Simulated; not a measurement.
# A bilayer of two SnO sheets: a line through an energy map, part 3 of 4

One line of a two-coordinate grid on a bilayer of two SnO sheets (8 atoms in the cell): slide of the upper layer along the diagonal of the surface cell, from Sn5 above Sn4 is varied, at distance between the facing planes of atoms = 4.70 Å.

DFT PBE+D3(BJ), scalar-relativistic, plane waves, PAW. Earlier steps stand in the parts before.

**7. Point (2.03 Å, 4.70 Å)**

Input file input.yaml:

```yaml
crystal:
  lattice:
    - [3.8205591864, -1.44263e-05, 0.0]
    - [1.45052e-05, 3.8205591864, 0.0]
    - [0.0, 0.0, 22.2281054423]
  atoms:
    - { symbol: Sn, position: [0.7499972411, 0.2500027589, 0.2024464033] }
    - { symbol: O, position: [0.2499972411, 0.2500027589, 0.2556235112] }
    - { symbol: O, position: [0.7499972411, 0.7500027589, 0.2556235112] }
    - { symbol: Sn, position: [0.2499972411, 0.7500027589, 0.3088006191] }
    - { symbol: Sn, position: [0.6249972411, 1.1250027589, 0.5202446403] }
    - { symbol: O, position: [0.1249972411, 1.1250027589, 0.5734217482] }
    - { symbol: O, position: [0.6249972411, 1.6250027589, 0.5734217482] }
    - { symbol: Sn, position: [0.1249972411, 1.6250027589, 0.626598856] }
basis:
  ecutwfc: 420
kpoints:
  mp_grid: { grid: [7, 7, 1] }
hamiltonian:
  xc: pbe
  dispersion: d3bj
scf:
  occupations: { method: gaussian, width: 0.05 }
output:
  forces: true
  eigenvalues: true
efield:
  axis: 3
  dipole_correction: true
  ramp_width: 0.04
```

Command:

```sh
$ dft run input.yaml --threads 2 --pin off --max-ram 6144MiB --backend cpu --events-out ev --progress --plain --runs-dir out
```

Output:

```text
Warning: RAYON_NUM_THREADS=2 ignored (pool sized by the plan → 2); use --threads N
[... 9 set-up lines as earlier in the session ...]
Crystal: 8 atoms, lattice volume = 324.456 Å³
Basis set: ecut = 420 eV, 6355 PW (Γ), exchange–correlation on 54×54×300 points (8 copies of the dense FFT grid, shifted against one another)
Bands: 48, of which v1, the nominal top of the filled ones, is band 40 counted from 1 (39 counted from 0)
[... 1 set-up line as earlier in the session ...]
k-points: 16 of 49 (time reversal used)
[... 8 set-up lines as earlier in the session ...]
SCF iter   1: F=—  HF=-26367.747366 eV  |F-HF|=—  |Δ(HF+E_count)|=         —  Δρ=2.77e-3  dr2=6.79e-2  ethr=1.77e-3  p=-0.000 e·Å  D=-6.65e-8 V/Å  ΔV_dip=0.00 eV  dr2_dipole=2.55e-9  V_vac-E_F(+/−)=3.65/3.65 eV  ⟨swp⟩=7.2  Hψ=3059  notcnv=0
efield: sawtooth ramp at fractional position 0.8945 (placed from the atoms, in the widest stretch of the axis that holds none; the zero of the levels goes with the place), width 0.0400; the density the first Hamiltonian is built on has a dipole p = -0.000 e·Å; the dipole correction subtracts the counter field D = -6.65e-8 V/Å, which shifts the + side's vacuum level by +0.00 eV against the − side's; the planar-averaged density in the ramp window peaks in size at 1.4e-4 e/Å³
preconditioner: auto → Resta (q_TF=auto, 2.160 Å⁻¹)  ε∞=2.1  [insulator: Δε(μ)=2.700 eV  Ē_g=17.541 eV  σ=0.050 eV  W_gap=1.00  n_scr=50 (ndim 8)  ℏωp=18.4 eV  f_vac=0.500  D(μ)=0.00/eV (n_scr^D=0)  ε∞_Penn≈2.1  vacuum switching on, ρ_ref=2.2e-2 e/Å³]
SCF iter   2: F=—  HF=-26367.746555 eV  |F-HF|=—  |Δ(HF+E_count)|=   8.12e-4  Δρ=2.50e-3  dr2=1.96e-2  ethr=8.49e-5  p=0.000 e·Å  D=1.08e-5 V/Å  ΔV_dip=-0.00 eV  dr2_dipole=3.41e-9  V_vac-E_F(+/−)=3.83/3.83 eV  ⟨swp⟩=3.8  Hψ=1784  notcnv=0  defer=52
SCF iter   3: F=—  HF=-26367.744275 eV  |F-HF|=—  |Δ(HF+E_count)|=   2.28e-3  Δρ=5.47e-4  dr2=2.20e-3  ethr=2.45e-5  p=-0.000 e·Å  D=-9.87e-7 V/Å  ΔV_dip=0.00 eV  dr2_dipole=1.01e-11  V_vac-E_F(+/−)=3.82/3.82 eV  ⟨swp⟩=2.0  Hψ=1064  notcnv=0  defer=52
SCF iter   4: F=—  HF=-26367.746169 eV  |F-HF|=—  |Δ(HF+E_count)|=   1.89e-3  Δρ=1.76e-4  dr2=2.45e-4  ethr=2.75e-6  p=-0.000 e·Å  D=-6.58e-6 V/Å  ΔV_dip=0.00 eV  dr2_dipole=7.08e-10  V_vac-E_F(+/−)=3.88/3.88 eV  ⟨swp⟩=2.2  Hψ=989  notcnv=0  defer=52
SCF iter   5: F=—  HF=-26367.746435 eV  |F-HF|=—  |Δ(HF+E_count)|=   2.65e-4  Δρ=5.93e-5  dr2=2.45e-5  ethr=3.06e-7  p=0.000 e·Å  D=4.70e-6 V/Å  ΔV_dip=-0.00 eV  dr2_dipole=4.87e-10  V_vac-E_F(+/−)=3.90/3.90 eV  ⟨swp⟩=2.2  Hψ=1002  notcnv=0  defer=52
SCF iter   6: F=—  HF=-26367.746240 eV  |F-HF|=—  |Δ(HF+E_count)|=   1.95e-4  Δρ=2.38e-5  dr2=2.33e-6  ethr=3.07e-8  p=-0.000 e·Å  D=-1.21e-6 V/Å  ΔV_dip=0.00 eV  dr2_dipole=1.57e-11  V_vac-E_F(+/−)=3.91/3.91 eV  ⟨swp⟩=2.2  Hψ=1106  notcnv=0  defer=52
SCF iter   7: F=—  HF=-26367.746243 eV  |F-HF|=—  |Δ(HF+E_count)|=   3.40e-6  Δρ=6.95e-6  dr2=1.42e-7  ethr=2.92e-9  p=-0.000 e·Å  D=-3.97e-7 V/Å  ΔV_dip=0.00 eV  dr2_dipole=2.92e-13  V_vac-E_F(+/−)=3.91/3.91 eV  ⟨swp⟩=2.0  Hψ=967  notcnv=0  defer=52
SCF iter   8: F=-26367.746244 eV  HF=-26367.746244 eV  |F-HF|=5.40e-9  |Δ(HF+E_count)|=   9.41e-7  Δρ=1.65e-6  dr2=9.26e-9  ethr=1.25e-10  p=0.000 e·Å  D=2.82e-8 V/Å  ΔV_dip=-0.00 eV  dr2_dipole=1.87e-14  V_vac-E_F(+/−)=3.91/3.91 eV  ⟨swp⟩=14.8  Hψ=3758  notcnv=0
SCF 1 converged in 8 iterations: F = -26367.746244 eV  dr2 = 9.26e-9
SCF converged after 8 iterations
Free energy (F): -26367.746244 eV
Harris-Foulkes:  -26367.746244 eV  (|F-HF|=5.40e-9)
Internal energy: -26367.746244 eV  (E = F + TS)
E sigma→0 (E₀):  -26367.746244 eV
Fermi energy:    2.231726 eV
Dipole field:    D = 0.000000 V/Å  (p = 0.000000 e·Å, saw-weighted, corrected)
Work function:   Φ+ = 3.9051 eV   Φ− = 3.9051 eV
Levels:          The Fermi level and band energies are counted from a zero that moves with the ramp; work functions are not
--- Per-component energies (eV) ---
  E_band       = -992.178824
  E_kinetic    = 1444.509313
  E_local      = -35668.177059  (includes V_loc(G=0)·N_el)
  E_nonlocal   = 63.441608
  E_hartree    = 17743.352630
  E_xc         = -1824.798482
  E_vxc        = -759.176069  (∫ρ·V_xc dr)
  E_paw        = -17175.088384  (= ΣΔE_a)
  E_vpaw       = -1559.491853  (= ΣTr[D̂ρ^β])
  E_aug_tail   = 0.009617  (compensation charges beyond the density's cutoff)
  E_efield     = 0.000000  (sawtooth field / dipole correction)
  E_vefield    = 0.000000  (∫n·V_field dr)
  E_ewald      = 9050.206161
  E_disp       = -1.201649  (pairwise vdW)
  E_smearing   = -0.000000  (= −TS)
  E_closure    = 0.000000  (closes the sum)
  Σ components = -26367.746244   (vs F -26367.746244, Δ=0.00e0)
--- Forces (eV/Å), atoms counted from 1 ---
  atom   1  Sn    -0.00072873    -0.00072872     0.01102340
  atom   2  O      0.00137391    -0.00394907     0.00539268
  atom   3  O     -0.00394906     0.00137393     0.00539268
  atom   4  Sn    -0.00201265    -0.00201263     0.06325578
  atom   5  Sn     0.00201280     0.00201279    -0.06323626
  atom   6  O      0.00394878    -0.00137401    -0.00539106
  atom   7  O     -0.00137398     0.00394879    -0.00539106
  atom   8  Sn     0.00072867     0.00072866    -0.01104423
  max |Σ_I F_I| component: 1.93e-6 eV/Å
--- Band table (eV; the first three rows and the last of 16) ---
  k-point 0: bands = ["-19.8413", "-19.8412", "-19.4831", "-19.4831", "-19.4388", "-19.4388", "-19.4387", "-19.4387", "-19.4297", "-19.4297", "-19.3974", "-19.3974", "-19.3919", "-19.3918", "-19.3629", "-19.3627", "-19.3573", "-19.3573", "-19.3573", "-19.3572", "-17.9041", "-17.9040", "-15.4080", "-15.4079", "-6.1703", "-6.1329", "-3.9013", "-3.9013", "-3.9008", "-3.9008", "-3.0587", "-2.8908", "-1.3225", "-1.3221", "-0.9147", "-0.9146", "-0.9143", "-0.9142", "0.5091", "0.8618", "3.5798", "3.9182", "3.9222", "4.5826", "5.8810", "6.3332", "6.3346", "6.3990"]
  k-point 1: bands = ["-19.8319", "-19.8319", "-19.4830", "-19.4830", "-19.4415", "-19.4414", "-19.4382", "-19.4382", "-19.4339", "-19.4339", "-19.4230", "-19.4229", "-19.3946", "-19.3946", "-19.3855", "-19.3854", "-19.3579", "-19.3578", "-19.3487", "-19.3486", "-17.7422", "-17.7420", "-15.5033", "-15.5032", "-6.1181", "-6.0856", "-3.8979", "-3.8940", "-3.7746", "-3.7742", "-3.2911", "-3.1840", "-1.5486", "-1.5382", "-1.0917", "-1.0914", "-0.9124", "-0.8370", "0.5518", "0.8781", "4.0333", "4.3271", "4.3326", "5.0112", "5.5426", "5.6315", "6.1386", "6.5123"]
  k-point 2: bands = ["-19.8057", "-19.8057", "-19.5740", "-19.5739", "-19.4475", "-19.4474", "-19.4429", "-19.4429", "-19.4383", "-19.4383", "-19.4351", "-19.4351", "-19.3870", "-19.3869", "-19.3687", "-19.3686", "-19.3607", "-19.3607", "-19.3448", "-19.3447", "-17.3317", "-17.3315", "-15.7898", "-15.7897", "-5.9423", "-5.9207", "-4.0196", "-3.9859", "-3.7373", "-3.7262", "-3.4106", "-3.4102", "-1.9502", "-1.9462", "-1.5662", "-1.5660", "-0.7523", "-0.5862", "0.5991", "0.8324", "4.4160", "4.5855", "4.6630", "4.8810", "5.2348", "5.7257", "6.0350", "6.2157"]
  k-point 15: bands = ["-19.7760", "-19.7759", "-19.7618", "-19.7617", "-19.4495", "-19.4495", "-19.4484", "-19.4484", "-19.4174", "-19.4173", "-19.4162", "-19.4162", "-19.3537", "-19.3535", "-19.3508", "-19.3506", "-19.3370", "-19.3369", "-19.3354", "-19.3353", "-16.3558", "-16.3556", "-16.2261", "-16.2260", "-6.6575", "-6.6571", "-6.5258", "-6.5241", "-3.2670", "-3.2571", "-3.0361", "-3.0320", "-0.5287", "-0.5281", "-0.2963", "-0.2962", "-0.0599", "-0.0195", "0.1549", "0.2077", "3.6993", "3.8833", "3.9779", "4.1372", "5.6529", "5.8494", "6.0178", "6.1835"]
```

It took 6.9 s on 2 threads of Intel Xeon 6975P-C (Granite Rapids), shared host; peak memory 0.6 GiB.

This gives gap on the mesh 2.70 eV; ionisation potential 5.25 eV; electron affinity 2.56 eV.

Energy on the map's scale: −135 mJ/m².

**8. Variant: chi_scale 0.1**

input.yaml, as its differences from that of step 7:

```diff
@@ -23,2 +23,3 @@
   occupations: { method: gaussian, width: 0.05 }
+  initial_density: { chi_scale: 0.1 }
 output:
```

Command:

```sh
$ dft run input.yaml --threads 2 --pin off --max-ram 6144MiB --backend cpu --events-out ev --progress --plain --runs-dir out
```

Output, shortened:

```text
Warning: RAYON_NUM_THREADS=2 ignored (pool sized by the plan → 2); use --threads N
[...]
[... 4 set-up lines as earlier in the session ...]
[...]
Crystal: 8 atoms, lattice volume = 324.456 Å³
[...]
  atom   1  Sn    -0.00072885    -0.00072884     0.01100921
  atom   2  O      0.00137376    -0.00394940     0.00542977
  atom   3  O     -0.00394939     0.00137379     0.00542977
  atom   4  Sn    -0.00201356    -0.00201354     0.06331854
  atom   5  Sn     0.00201339     0.00201338    -0.06328887
  atom   6  O      0.00394945    -0.00137385    -0.00542876
  atom   7  O     -0.00137382     0.00394946    -0.00542876
  atom   8  Sn     0.00072878     0.00072878    -0.01103430
[...]
--- Band table (eV; the first three rows and the last of 16) ---
[...]
```

It took 8.4 s on 2 threads of Intel Xeon 6975P-C (Granite Rapids), shared host; peak memory 0.59 GiB.

| run | ending | energy change | gap (eV) | force (eV/Å) | cycles | time |
| --- | --- | --- | --- | --- | --- | --- |
| step 7 | converged | 0 | 2.70 | 0.06 | 8 | 6.9 s |
| variant | converged | 0.0 meV/atom | 2.70 | 0.06 | 9 | 8.4 s |

Same state: the changed start leaves the energy within 0.5 meV/atom. Cost: 9 SCF cycles against 8.

**9. The run at (2.70 Å, 4.70 Å)**

input.yaml, as its differences from that of step 7:

```diff
@@ -10,6 +10,6 @@
     - { symbol: Sn, position: [0.2499972411, 0.7500027589, 0.3088006191] }
-    - { symbol: Sn, position: [0.6249972411, 1.1250027589, 0.5202446403] }
-    - { symbol: O, position: [0.1249972411, 1.1250027589, 0.5734217482] }
-    - { symbol: O, position: [0.6249972411, 1.6250027589, 0.5734217482] }
-    - { symbol: Sn, position: [0.1249972411, 1.6250027589, 0.626598856] }
+    - { symbol: Sn, position: [0.7499972411, 1.2500027589, 0.5202446403] }
+    - { symbol: O, position: [0.2499972411, 1.2500027589, 0.5734217482] }
+    - { symbol: O, position: [0.7499972411, 1.7500027589, 0.5734217482] }
+    - { symbol: Sn, position: [0.2499972411, 1.7500027589, 0.626598856] }
 basis:
```

Command:

```sh
$ dft run input.yaml --threads 2 --pin off --max-ram 6144MiB --backend cpu --events-out ev --progress --plain --runs-dir out
```

Output:

```text
Warning: crystal.lattice misses the space group found at crystal.symmetry.tolerance 1.0e-5 in a digit that the deck types, which is why this is a warning: making the lattice exact moves one of its numbers by a whole unit of that number's last typed decimal, or more. The operation that it misses by the most changes a squared length by the fraction 4.13e-8. The run uses the lattice that is a stretch of the typed one, with no rotation, onto the one that keeps every operation to a double's rounding (on a very oblique basis the stretch itself rounds by more); the deck's lattice vector that moved farthest moved by 3.95e-8 Å. To run the lattice as typed, set crystal.symmetry.detect: false (a key that needs symmetry detection or time reversal refuses this as the deck is read). crystal.lattice made exact, in Å and degrees: [[3.8205591864, -1.446575e-5, 0.0], [1.446575e-5, 3.8205591864, 0.0], [0.0, 0.0, 22.2281054423]]. Pasted over the deck's crystal.lattice, beside positions in fractional coordinates, it runs the same cell (given as lengths and angles, that cell in the form's own orientation, a rigid turn of the misfit's size from the one run here, for which a checkpoint.post_process_only pass over this run's state can be refused: where this run relaxes nothing, give such a pass this deck's own crystal.lattice, as typed; behind a relaxation, as crystal.lattice, the state's own cell, identity.cell in its checkpoint.json), and a matrix so pasted ends this notice, except on a very skew basis of the lattice, where the rounding of the pasted numbers themselves can read as a misfit: the cell is then moved again, and that move is told again. The lattice as run is in this notice's lattice.as_run_ang field (Run.prep()["deck_notices"] in Python, the deck_notice line of an events file, deck_notices of dft run --dry-run=json, or deck_notices in record.json in the deck's checkpoint.write directory).
Warning: RAYON_NUM_THREADS=2 ignored (pool sized by the plan → 2); use --threads N
[... 9 set-up lines as earlier in the session ...]
Crystal: 8 atoms, lattice volume = 324.456 Å³
Basis set: ecut = 420 eV, 6355 PW (Γ), exchange–correlation on 54×54×300 points (8 copies of the dense FFT grid, shifted against one another)
Bands: 48, of which v1, the nominal top of the filled ones, is band 40 counted from 1 (39 counted from 0)
Symmetry: 8 space group operations
k-points: 10 of 49
[... 8 set-up lines as earlier in the session ...]
SCF iter   1: F=—  HF=-26367.752054 eV  |F-HF|=—  |Δ(HF+E_count)|=         —  Δρ=2.90e-3  dr2=7.24e-2  ethr=1.77e-3  p=-0.000 e·Å  D=-9.20e-8 V/Å  ΔV_dip=0.00 eV  dr2_dipole=2.59e-12  V_vac-E_F(+/−)=3.65/3.66 eV  ⟨swp⟩=7.2  Hψ=1884  notcnv=0
efield: sawtooth ramp at fractional position 0.8945 (placed from the atoms, in the widest stretch of the axis that holds none; the zero of the levels goes with the place), width 0.0400; the density the first Hamiltonian is built on has a dipole p = -0.000 e·Å; the dipole correction subtracts the counter field D = -9.20e-8 V/Å, which shifts the + side's vacuum level by +0.00 eV against the − side's; the planar-averaged density in the ramp window peaks in size at 1.4e-4 e/Å³
preconditioner: auto → Resta (q_TF=auto, 2.160 Å⁻¹)  ε∞=2.1  [insulator: Δε(μ)=2.704 eV  Ē_g=17.541 eV  σ=0.050 eV  W_gap=1.00  n_scr=50 (ndim 8)  ℏωp=18.4 eV  f_vac=0.501  D(μ)=0.00/eV (n_scr^D=0)  ε∞_Penn≈2.1  vacuum switching on, ρ_ref=2.2e-2 e/Å³]
SCF iter   2: F=—  HF=-26367.749490 eV  |F-HF|=—  |Δ(HF+E_count)|=   2.56e-3  Δρ=2.63e-3  dr2=2.13e-2  ethr=9.04e-5  p=-0.000 e·Å  D=-6.04e-6 V/Å  ΔV_dip=0.00 eV  dr2_dipole=1.42e-9  V_vac-E_F(+/−)=3.83/3.83 eV  ⟨swp⟩=3.8  Hψ=1121  notcnv=0  defer=32
SCF iter   3: F=—  HF=-26367.746775 eV  |F-HF|=—  |Δ(HF+E_count)|=   2.72e-3  Δρ=5.38e-4  dr2=2.26e-3  ethr=2.67e-5  p=-0.000 e·Å  D=-3.96e-7 V/Å  ΔV_dip=0.00 eV  dr2_dipole=3.02e-11  V_vac-E_F(+/−)=3.82/3.82 eV  ⟨swp⟩=2.0  Hψ=641  notcnv=0  defer=32
SCF iter   4: F=—  HF=-26367.748711 eV  |F-HF|=—  |Δ(HF+E_count)|=   1.94e-3  Δρ=1.73e-4  dr2=2.44e-4  ethr=2.83e-6  p=-0.000 e·Å  D=-1.52e-6 V/Å  ΔV_dip=0.00 eV  dr2_dipole=6.67e-11  V_vac-E_F(+/−)=3.89/3.89 eV  ⟨swp⟩=2.3  Hψ=627  notcnv=0  defer=32
SCF iter   5: F=—  HF=-26367.748950 eV  |F-HF|=—  |Δ(HF+E_count)|=   2.39e-4  Δρ=6.36e-5  dr2=2.78e-5  ethr=3.05e-7  p=0.000 e·Å  D=1.15e-6 V/Å  ΔV_dip=-0.00 eV  dr2_dipole=4.87e-11  V_vac-E_F(+/−)=3.90/3.90 eV  ⟨swp⟩=2.4  Hψ=624  notcnv=0  defer=32
SCF iter   6: F=—  HF=-26367.748747 eV  |F-HF|=—  |Δ(HF+E_count)|=   2.02e-4  Δρ=2.45e-5  dr2=2.32e-6  ethr=3.48e-8  p=-0.000 e·Å  D=-6.64e-7 V/Å  ΔV_dip=0.00 eV  dr2_dipole=5.57e-14  V_vac-E_F(+/−)=3.91/3.91 eV  ⟨swp⟩=2.2  Hψ=659  notcnv=0  defer=32
SCF iter   7: F=—  HF=-26367.748751 eV  |F-HF|=—  |Δ(HF+E_count)|=   3.53e-6  Δρ=6.60e-6  dr2=1.26e-7  ethr=2.90e-9  p=-0.000 e·Å  D=-6.19e-7 V/Å  ΔV_dip=0.00 eV  dr2_dipole=1.06e-12  V_vac-E_F(+/−)=3.91/3.91 eV  ⟨swp⟩=2.0  Hψ=623  notcnv=0  defer=32
SCF iter   8: F=-26367.748752 eV  HF=-26367.748752 eV  |F-HF|=3.87e-9  |Δ(HF+E_count)|=   7.89e-7  Δρ=2.44e-6  dr2=2.06e-8  ethr=1.25e-10  p=-0.000 e·Å  D=-1.99e-8 V/Å  ΔV_dip=0.00 eV  dr2_dipole=9.57e-13  V_vac-E_F(+/−)=3.91/3.91 eV  ⟨swp⟩=14.8  Hψ=2366  notcnv=0
SCF 1 converged in 8 iterations: F = -26367.748752 eV  dr2 = 2.06e-8
SCF converged after 8 iterations
Free energy (F): -26367.748752 eV
Harris-Foulkes:  -26367.748752 eV  (|F-HF|=3.87e-9)
Internal energy: -26367.748752 eV  (E = F + TS)
E sigma→0 (E₀):  -26367.748752 eV
Fermi energy:    2.229024 eV
Dipole field:    D = 0.000001 V/Å  (p = 0.000002 e·Å, saw-weighted, corrected)
Work function:   Φ+ = 3.9064 eV   Φ− = 3.9065 eV
Levels:          The Fermi level and band energies are counted from a zero that moves with the ramp; work functions are not
--- Per-component energies (eV) ---
  E_band       = -992.280960
  E_kinetic    = 1444.488299
  E_local      = -35667.367777  (includes V_loc(G=0)·N_el)
  E_nonlocal   = 63.442292
  E_hartree    = 17742.905584
  E_xc         = -1824.784441
  E_vxc        = -759.158314  (∫ρ·V_xc dr)
  E_paw        = -17175.098707  (= ΣΔE_a)
  E_vpaw       = -1559.508316  (= ΣTr[D̂ρ^β])
  E_aug_tail   = 0.009631  (compensation charges beyond the density's cutoff)
  E_efield     = 0.000000  (sawtooth field / dipole correction)
  E_vefield    = 0.000000  (∫n·V_field dr)
  E_ewald      = 9049.858132
  E_disp       = -1.201765  (pairwise vdW)
  E_smearing   = -0.000000  (= −TS)
  E_closure    = 0.000000  (closes the sum)
  Σ components = -26367.748752   (vs F -26367.748752, Δ=0.00e0)
--- Forces (eV/Å), atoms counted from 1 ---
  atom   1  Sn     0.00000000     0.00000000     0.01138536
  atom   2  O      0.00000000     0.00000000     0.00594970
  atom   3  O      0.00000000     0.00000000     0.00594970
  atom   4  Sn     0.00000000     0.00000000     0.06779671
  atom   5  Sn    -0.00000000     0.00000000    -0.06776207
  atom   6  O     -0.00000000     0.00000000    -0.00594802
  atom   7  O     -0.00000000     0.00000000    -0.00594802
  atom   8  Sn    -0.00000000     0.00000000    -0.01142123
  max |Σ_I F_I| component: 2.13e-6 eV/Å
--- Band table (eV; the first three rows and the last of 10) ---
  k-point 0: bands = ["-19.8427", "-19.8426", "-19.4845", "-19.4845", "-19.4402", "-19.4402", "-19.4401", "-19.4401", "-19.4311", "-19.4311", "-19.3988", "-19.3988", "-19.3933", "-19.3932", "-19.3642", "-19.3641", "-19.3587", "-19.3587", "-19.3586", "-19.3586", "-17.9055", "-17.9052", "-15.4094", "-15.4093", "-6.1707", "-6.1343", "-3.9027", "-3.9027", "-3.9019", "-3.9019", "-3.0576", "-2.8928", "-1.3237", "-1.3233", "-0.9160", "-0.9160", "-0.9156", "-0.9156", "0.5111", "0.8582", "3.5795", "3.9164", "3.9213", "4.5786", "5.8801", "6.3204", "6.3204", "6.4126"]
  k-point 1: bands = ["-19.8333", "-19.8332", "-19.4844", "-19.4844", "-19.4429", "-19.4428", "-19.4396", "-19.4395", "-19.4353", "-19.4353", "-19.4243", "-19.4243", "-19.3960", "-19.3959", "-19.3869", "-19.3868", "-19.3593", "-19.3592", "-19.3500", "-19.3500", "-17.7435", "-17.7433", "-15.5046", "-15.5045", "-6.1185", "-6.0870", "-3.8990", "-3.8953", "-3.7760", "-3.7753", "-3.2903", "-3.1860", "-1.5495", "-1.5396", "-1.0930", "-1.0927", "-0.9128", "-0.8387", "0.5542", "0.8736", "4.0325", "4.3275", "4.3298", "5.0040", "5.5551", "5.6222", "6.1382", "6.4993"]
  k-point 2: bands = ["-19.8071", "-19.8071", "-19.5754", "-19.5753", "-19.4488", "-19.4488", "-19.4443", "-19.4443", "-19.4397", "-19.4397", "-19.4365", "-19.4364", "-19.3884", "-19.3883", "-19.3701", "-19.3700", "-19.3621", "-19.3621", "-19.3461", "-19.3461", "-17.3330", "-17.3328", "-15.7911", "-15.7910", "-5.9426", "-5.9223", "-4.0191", "-3.9883", "-3.7384", "-3.7274", "-3.4119", "-3.4115", "-1.9509", "-1.9478", "-1.5676", "-1.5673", "-0.7497", "-0.5896", "0.6044", "0.8234", "4.4373", "4.5736", "4.6621", "4.8599", "5.2411", "5.7189", "6.0910", "6.1655"]
  k-point 9: bands = ["-19.7774", "-19.7773", "-19.7631", "-19.7630", "-19.4508", "-19.4508", "-19.4499", "-19.4499", "-19.4187", "-19.4187", "-19.4177", "-19.4177", "-19.3550", "-19.3549", "-19.3522", "-19.3520", "-19.3384", "-19.3383", "-19.3368", "-19.3368", "-16.3571", "-16.3569", "-16.2275", "-16.2273", "-6.6587", "-6.6583", "-6.5267", "-6.5257", "-3.2679", "-3.2582", "-3.0380", "-3.0322", "-0.5303", "-0.5292", "-0.2977", "-0.2975", "-0.0446", "-0.0320", "0.1640", "0.1937", "3.7068", "3.8823", "3.9402", "4.1654", "5.6607", "5.8019", "6.0438", "6.2366"]
```

Run time: 5 s. Hardware: 2 threads of Intel Xeon 6975P-C (Granite Rapids), shared host; peak memory 0.59 GiB.

Read from this run: gap on the mesh 2.70 eV; ionisation potential 5.26 eV; electron affinity 2.56 eV.

On the map this point reads −137 mJ/m².

(Continued in part 4 of 4.)
